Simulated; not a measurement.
# VOs (P-6m2): a series of runs

The runs below take VOs through single point, with PBE.

Program: an electronic-structure code. These are calculated values, not measurements. Logs are shortened: lines on timing, memory, paths and dates and some standing lists are left out, and cuts for length are marked.

## 1. The structure

The structure is hexagonal, space group P-6m2 (No. 187). Conventional cell: a = 2.763 Å, b = 2.763 Å, c = 4.258 Å, α = 90.00°, β = 90.00°, γ = 120.00°. Around Os (site symmetry -6m2) lie 6 V at 2.66 Å and 6 Os at 2.76 Å. Around V (site symmetry -6m2) lie 6 Os at 2.66 Å and 6 V at 2.76 Å.

The cell comes from a database or a generator and needn't be the stable form of this composition.

## 2. Single point, PBE

input.yaml

```yaml
crystal:
  lattice:
    - [2.763412006, 0.0, 0.0]
    - [-1.381706003, 2.3931849983, 0.0]
    - [0.0, 0.0, 4.258021]
  atoms:
    - { symbol: Os, position: [0.0, 0.0, 0.5] }
    - { symbol: V, position: [0.6666666667, 0.3333333333, 0.0] }
hamiltonian:
  xc: pbe
  pseudopotentials: { kind: paw }
kpoints:
  mp_grid: { grid: [11, 11, 6] }
scf:
  occupations: { method: fermi_dirac, width: 0.05 }
output:
  forces: true
  stress: true
  eigenvalues: true
```

Potentials or basis: built-in PAW.

On the command line:

```console
> dft run input.yaml --threads 2 --pin off --max-ram 5632MiB --backend cpu --events-out ev --progress --plain --runs-dir out
```

Output:

```text
Warning: RAYON_NUM_THREADS=2 ignored (pool sized by the plan → 2); use --threads N
Engine: dft, aarch64-unknown-linux-gnu
Pseudopotentials: kind: paw
Pseudopotential: Os, paw, valence charge 16, recommended cutoff 420 eV (normal), Os.paw
Pseudopotential: V, paw, valence charge 13, recommended cutoff 420 eV (normal), V.paw
Functional definition: PBE
  parameter kappa = 0.804
  parameter beta = 0.06672455060314922
  exchange = pbe_x(kappa = kappa, mu = beta*pi^2/3)
  correlation = pbe_c(beta = beta)
Crystal: 2 atoms, lattice volume = 28.160 Å³
Basis set: ecut = 420 eV, 561 PW (Γ), exchange–correlation on 40×40×60 points (8 copies of the dense FFT grid, shifted against one another)
Bands: 19, of which v1, the nominal top of the filled ones, is band 15 counted from 1 (14 counted from 0)
Symmetry: 12 space group operations
Space group: P-6m2 (ITA 187), of the structure as read, at distance tolerance 3.0e-5 Å
k-points: 64 of 726 (time reversal used)
Non-local potential: Os, projectors of the file, l = 0: 3, l = 1: 2, l = 2: 2, l = 3: 1
Non-local potential: V, projectors of the file, l = 0: 3, l = 1: 2, l = 2: 3, l = 3: 1
PAW form: soft (Blöchl's): semilocal exchange-correlation on the pseudo side does not see the compensation charge
PAW one-centre angular grid: Os, 590 points (default); XC on 64 Gauss nodes
PAW one-centre angular grid: V, 590 points (default); XC on 64 Gauss nodes
Initial density: superposition of atomic densities (neutral atoms: chi_scale 0, normalization atom), corrected by the library's trained network
Initial wavefunctions: pseudopotential atomic-orbital guess
Functional: x = pbe(κ = 0.804, μ = 0.2195149727645171), c = pbe(β = 0.06672455060314922)
SCF iter   1: F=—  HF=-14296.957829 eV  |F-HF|=—  |Δ(HF+E_count)|=         —  Δρ=1.27e-2  dr2=8.76e-2  ethr=1.77e-3  ⟨swp⟩=4.0  Hψ=4778  notcnv=0
preconditioner: auto → none  [metal: Δε(μ)=0.017 eV  Ē_g=4.877 eV  σ=0.050 eV  W_gap=0.08  n_scr=8 (ndim 8)  ℏωp=25.2 eV  f_vac=0.000  D(μ)=4.24/eV (n_scr^D=66)  sad-step TF]
SCF iter   2: F=—  HF=-14296.953853 eV  |F-HF|=—  |Δ(HF+E_count)|=   3.98e-3  Δρ=1.12e-2  dr2=8.18e-2  ethr=3.02e-4  ⟨swp⟩=2.0  Hψ=1959  notcnv=0
SCF iter   3: F=—  HF=-14296.947965 eV  |F-HF|=—  |Δ(HF+E_count)|=   5.89e-3  Δρ=3.85e-3  dr2=3.31e-3  ethr=2.82e-4  ⟨swp⟩=2.0  Hψ=1470  notcnv=0
SCF iter   4: F=—  HF=-14296.947371 eV  |F-HF|=—  |Δ(HF+E_count)|=   5.94e-4  Δρ=9.75e-4  dr2=2.75e-4  ethr=1.14e-5  ⟨swp⟩=2.2  Hψ=2020  notcnv=0
SCF iter   5: F=—  HF=-14296.947375 eV  |F-HF|=—  |Δ(HF+E_count)|=   3.30e-6  Δρ=2.00e-4  dr2=5.08e-6  ethr=9.50e-7  ⟨swp⟩=2.2  Hψ=1530  notcnv=0
SCF iter   6: F=—  HF=-14296.947384 eV  |F-HF|=—  |Δ(HF+E_count)|=   9.71e-6  Δρ=4.25e-5  dr2=2.08e-7  ethr=1.75e-8  ⟨swp⟩=2.1  Hψ=1658  notcnv=0
SCF iter   7: F=-14296.947384 eV  HF=-14296.947384 eV  |F-HF|=1.81e-9  |Δ(HF+E_count)|=   7.70e-8  Δρ=3.83e-6  dr2=2.98e-9  ethr=3.45e-10  ⟨swp⟩=4.0  Hψ=3627  notcnv=0
the search or the solves at the SCF's close seem to have found levels that the self-consistency loop had missed (the run counts 1). By its estimate they hold under 1e-12 electrons; where the run keeps them, the occupations were computed again with them
SCF 1 converged in 7 iterations: F = -14296.947384 eV  dr2 = 2.98e-9
SCF converged after 7 iterations
Free energy (F): -14296.947384 eV
Harris-Foulkes:  -14296.947384 eV  (|F-HF|=1.81e-9)
Internal energy: -14296.913367 eV  (E = F + TS)
E sigma→0 (E₀):  -14296.930376 eV
Entropy (-TS):   -0.034017 eV (-17.009 meV/atom)
Fermi energy:    20.690128 eV
--- Per-component energies (eV) ---
  E_band       = -234.818714
  E_kinetic    = 898.113729
  E_local      = -1751.501124  (includes V_loc(G=0)·N_el)
  E_nonlocal   = -47.459000
  E_hartree    = 761.126208
  E_xc         = -397.041308
  E_vxc        = -449.272603  (∫ρ·V_xc dr)
  E_paw        = -10124.346180  (= ΣΔE_a)
  E_vpaw       = -406.953640  (= ΣTr[D̂ρ^β])
  E_aug_tail   = 0.000175  (compensation charges beyond the density's cutoff)
  E_ewald      = -3635.805867
  E_smearing   = -0.034017  (= −TS)
  E_closure    = -0.000000  (closes the sum)
  Σ components = -14296.947384   (vs F -14296.947384, Δ=0.00e0)
--- Forces (eV/Å), atoms counted from 1 ---
  atom   1  Os     0.00000000    -0.00000000    -0.00000000
  atom   2  V     -0.00000000    -0.00000000     0.00000000
  max |Σ_I F_I| component: 3.70e-17 eV/Å
--- Stress (GPa, compression-positive) ---
       -1.409685      -0.000000      -0.000000
        0.000000      -1.409685       0.000000
       -0.000000       0.000000      -1.961646
  P = ⅓ Tr σ = -1.5937 GPa (-15.937 kbar)
--- Band table (eV; the first three rows and the last of 64) ---
  k-point 0: bands = ["-65.1467", "-43.3369", "-24.5392", "-24.3051", "-24.3051", "-17.1573", "-16.9011", "-16.9011", "11.7595", "15.3094", "18.6330", "18.6330", "20.4196", "20.5902", "20.5902", "21.0462", "21.0462", "21.7722", "23.2721"]
  k-point 1: bands = ["-65.1467", "-43.3373", "-24.5320", "-24.3049", "-24.3049", "-17.1715", "-16.9014", "-16.9014", "12.0071", "15.4037", "18.5558", "18.5558", "20.1236", "20.3873", "20.3873", "21.0681", "21.3710", "21.3710", "23.3019"]
  k-point 2: bands = ["-65.1467", "-43.3382", "-24.5175", "-24.3046", "-24.3046", "-17.1999", "-16.9021", "-16.9021", "12.5963", "15.6288", "18.4393", "18.4393", "18.9676", "20.0703", "20.0703", "20.3790", "22.0464", "22.0464", "23.2027"]
  k-point 63: bands = ["-65.0902", "-43.2451", "-24.8413", "-24.7096", "-24.4178", "-17.2887", "-17.1936", "-17.1025", "16.5062", "16.9492", "17.5017", "17.6777", "18.2952", "19.8386", "21.0985", "21.4117", "23.1347", "23.3510", "27.3851"]
```

It took 2.1 s on 2 threads of Arm Neoverse V2, shared host; peak memory 0.33 GiB.

Results:

```
Free energy            : -14296.9474 eV
Pressure               : -1.6 GPa
Band gap on the k mesh : none (metal or under the smearing width)
```

Spin-orbit coupling is left out, which matters for the levels of Os.

## 3. Single point, PBE, collinear spin, ferromagnetic start

input.yaml

```yaml
crystal:
  lattice:
    - [2.763412006, 0.0, 0.0]
    - [-1.381706003, 2.3931849983, 0.0]
    - [0.0, 0.0, 4.258021]
  atoms:
    - { symbol: Os, position: [0.0, 0.0, 0.5], spin: 1.0 }
    - { symbol: V, position: [0.6666666667, 0.3333333333, 0.0], spin: 2.0 }
hamiltonian:
  xc: pbe
  pseudopotentials: { kind: paw }
magnetization:
  spin_polarized: true
kpoints:
  mp_grid: { grid: [11, 11, 6] }
scf:
  occupations: { method: fermi_dirac, width: 0.05 }
output:
  forces: true
  stress: true
  eigenvalues: true
  write_density: true
  write_potential: true
  elf: true
  volumetric_format: npy
```

Potentials or basis: built-in PAW.

On the command line:

```console
> dft run input.yaml --threads 2 --pin off --max-ram 5632MiB --backend cpu --events-out ev --progress --plain --runs-dir out
```

Output:

```text
Warning: RAYON_NUM_THREADS=2 ignored (pool sized by the plan → 2); use --threads N
[... 9 set-up lines as earlier in the session ...]
Crystal: 2 atoms, lattice volume = 28.160 Å³
Basis set: ecut = 420 eV, 561 PW (Γ), exchange–correlation on 40×40×60 points (8 copies of the dense FFT grid, shifted against one another)
Bands: 20, of which v1, the nominal top of the filled ones, is band 15 counted from 1 (14 counted from 0)
[... 2 set-up lines as earlier in the session ...]
Magnetic group: BNS 187.209 (UNI 1439), of the structure as read, at distance tolerance 3.0e-5 Å
k-points: 64 of 726 (time reversal used)
[... 5 set-up lines as earlier in the session ...]
Initial density: superposition of atomic densities (chi_scale 0.1, normalization cell)
Starting moments: Σ|m| = 3 μB on 2 of 2 sites
[... 2 set-up lines as earlier in the session ...]
SCF iter   1: F=—  HF=-14297.845727 eV  |F-HF|=—  |Δ(HF+E_count)|=         —  Δρ=1.04e-1 (↑1.04e-1 ↓5.16e-2)  dr2=1.63e0  dr2_m=1.35e0  M=0.956 μB ∫|m|=0.957 μB  β_m=0.30  ethr=3.10e-3  ⟨swp⟩=4.4  Hψ=9838  notcnv=0
Mixer restart at iter 1: flushing history
[... 8 lines left out ...]
SCF iter   9: F=—  HF=-14296.954830 eV  |F-HF|=—  |Δ(HF+E_count)|=   1.80e-6  Δρ=7.34e-5 (↑6.67e-5 ↓7.34e-5)  dr2=5.26e-8  dr2_m=1.25e-6  M=0.691 μB ∫|m|=0.736 μB  β_m=0.97  ethr=1.25e-8  ⟨swp⟩=2.0  Hψ=3849  notcnv=0  defer=40
SCF iter  10: F=—  HF=-14296.954831 eV  |F-HF|=—  |Δ(HF+E_count)|=   4.69e-7  Δρ=2.16e-5 (↑2.16e-5 ↓1.31e-5)  dr2=9.12e-8  dr2_m=5.86e-8  M=0.689 μB ∫|m|=0.734 μB  β_m=0.98  ethr=1.81e-10  ⟨swp⟩=2.7  Hψ=4719  notcnv=0  defer=40
SCF iter  11: F=—  HF=-14296.954831 eV  |F-HF|=—  |Δ(HF+E_count)|=   4.49e-8  Δρ=6.47e-6 (↑4.39e-6 ↓6.47e-6)  dr2=1.15e-8  dr2_m=5.43e-9  M=0.689 μB ∫|m|=0.734 μB  β_m=0.95  ethr=1.81e-10  ⟨swp⟩=2.0  Hψ=4383  notcnv=0  defer=40
SCF iter  12: F=-14296.954831 eV  HF=-14296.954831 eV  |F-HF|=6.11e-8  |Δ(HF+E_count)|=   9.10e-9  Δρ=5.68e-6 (↑4.81e-6 ↓5.68e-6)  dr2=6.57e-8  dr2_m=1.83e-10  M=0.689 μB ∫|m|=0.734 μB  ethr=3.97e-11  ⟨swp⟩=5.5  Hψ=12916  notcnv=0
SCF 1 converged in 12 iterations: F = -14296.954831 eV  dr2 = 6.57e-8
SCF converged after 12 iterations
Magnetization: 0.6888 μB (14.8444 up, 14.1556 down)
Absolute magnetization: 0.7357 μB (∫|ρ↑−ρ↓|, with the PAW one-centre terms)
Spin contamination: 0.0193 ħ² per cell (⟨S²⟩ above its minimum at these occupations)
Per-site moments (μB) at R_I (Å): [(-0.00642876613275951, 1.0974490737266047), (0.5687063626750639, 1.0974490737266047)]
Free energy (F): -14296.954831 eV
Harris-Foulkes:  -14296.954831 eV  (|F-HF|=6.11e-8)
Internal energy: -14296.931044 eV  (E = F + TS)
E sigma→0 (E₀):  -14296.942937 eV
Entropy (-TS):   -0.023787 eV (-11.893 meV/atom)
Fermi energy:    20.683077 eV
--- Per-component energies (eV) ---
  E_band       = -234.818724
  E_kinetic    = 898.155189
  E_local      = -1751.512423  (includes V_loc(G=0)·N_el)
  E_nonlocal   = -47.439562
  E_hartree    = 761.154387
  E_xc         = -397.092932
  E_vxc        = -449.338556  (∫ρ·V_xc dr)
  E_paw        = -10124.390011  (= ΣΔE_a)
  E_vpaw       = -406.991148  (= ΣTr[D̂ρ^β])
  E_aug_tail   = 0.000176  (compensation charges beyond the density's cutoff)
  E_ewald      = -3635.805867
  E_smearing   = -0.023787  (= −TS)
  E_closure    = -0.000000  (closes the sum)
  Σ components = -14296.954831   (vs F -14296.954831, Δ=0.00e0)
--- Forces (eV/Å), atoms counted from 1 ---
  atom   1  Os     0.00000000    -0.00000000    -0.00000000
  atom   2  V     -0.00000000     0.00000000     0.00000000
  max |Σ_I F_I| component: 2.78e-17 eV/Å
--- Stress (GPa, compression-positive) ---
       -0.635487      -0.000000      -0.000000
       -0.000000      -0.635487       0.000000
       -0.000000       0.000000      -1.331405
  P = ⅓ Tr σ = -0.8675 GPa (-8.675 kbar)
--- Band table (eV; the first three rows and the last of 128) ---
  k-point 0 ↑: bands = ["-65.1358", "-43.6148", "-24.5181", "-24.2972", "-24.2972", "-17.3964", "-17.1946", "-17.1946", "11.6976", "15.2120", "18.6222", "18.6222", "20.1993", "20.5356", "20.5356", "20.7559", "20.7559", "21.7020", "23.1339", "23.1339"]
  k-point 1 ↑: bands = ["-65.1358", "-43.6152", "-24.5106", "-24.2970", "-24.2970", "-17.4108", "-17.1950", "-17.1950", "11.9497", "15.2985", "18.5399", "18.5399", "19.9448", "20.2540", "20.2540", "20.9521", "21.1688", "21.1688", "23.1583", "23.1583"]
  k-point 2 ↑: bands = ["-65.1358", "-43.6160", "-24.4957", "-24.2967", "-24.2967", "-17.4397", "-17.1957", "-17.1957", "12.5550", "15.4894", "18.4189", "18.4189", "18.9108", "19.9147", "19.9147", "20.1526", "21.8802", "21.8802", "23.0472", "23.0472"]
  k-point 63 ↓: bands = ["-65.0846", "-42.9684", "-24.8338", "-24.7022", "-24.4207", "-16.9971", "-16.9022", "-16.8618", "16.5706", "17.0008", "17.5724", "17.7450", "18.3373", "20.0349", "21.2532", "21.6858", "23.2210", "23.6162", "27.6023", "28.6051"]
```

rho_z.tsv:

```text
# z_ang	rho[e/angstrom^3]	rho_spin[e/angstrom^3]
# format = dft-planar-average/11
# lattice	2.763412006	0.000000000	0.000000000
# lattice	-1.381706003	2.393184998	0.000000000
# lattice	0.000000000	0.000000000	4.258021000
# sites	2
# site	76	-0.000000000	0.000000000	2.129010500
# site	23	1.381706003	0.797728333	0.000000000
0.000000	2.004023e0	1.112399e-1
0.141934	1.853251e0	9.925541e-2
0.283868	1.467754e0	7.264300e-2
0.425802	1.008521e0	4.777573e-2
0.567736	6.346075e-1	3.164055e-2
0.709670	4.170471e-1	2.176344e-2
0.851604	3.339581e-1	1.496542e-2
0.993538	3.293789e-1	1.006300e-2
1.135472	3.727323e-1	6.157343e-3
1.277406	4.719845e-1	2.805076e-3
1.419340	6.664808e-1	6.271987e-6
1.561274	9.778315e-1	-1.907249e-3
1.703208	1.353269e0	-1.934746e-3
1.845142	1.686293e0	6.121061e-4
1.987076	1.892960e0	4.357284e-3
2.129011	1.958932e0	6.175144e-3
2.270945	1.892960e0	4.357284e-3
2.412879	1.686293e0	6.121061e-4
2.554813	1.353269e0	-1.934746e-3
2.696747	9.778315e-1	-1.907249e-3
2.838681	6.664808e-1	6.271987e-6
2.980615	4.719845e-1	2.805076e-3
3.122549	3.727323e-1	6.157343e-3
3.264483	3.293789e-1	1.006300e-2
3.406417	3.339581e-1	1.496542e-2
3.548351	4.170471e-1	2.176344e-2
3.690285	6.346075e-1	3.164055e-2
3.832219	1.008521e0	4.777573e-2
3.974153	1.467754e0	7.264300e-2
4.116087	1.853251e0	9.925541e-2
```

Wall time 6.8 s (2 threads of Arm Neoverse V2, shared host); peak memory 0.37 GiB.

What came out:

```yaml
Free_energy: -14296.9548 eV
Pressure: -0.9 GPa
Band_gap_on_the_k_mesh: none (metal or under the smearing width)
Net_moment: 0.69 μB per cell
Absolute_moment: 0.74 μB per cell
Site_moments: Os -0.01; V +0.57 μB
```

Spin-orbit coupling is left out, which matters for the levels of Os.
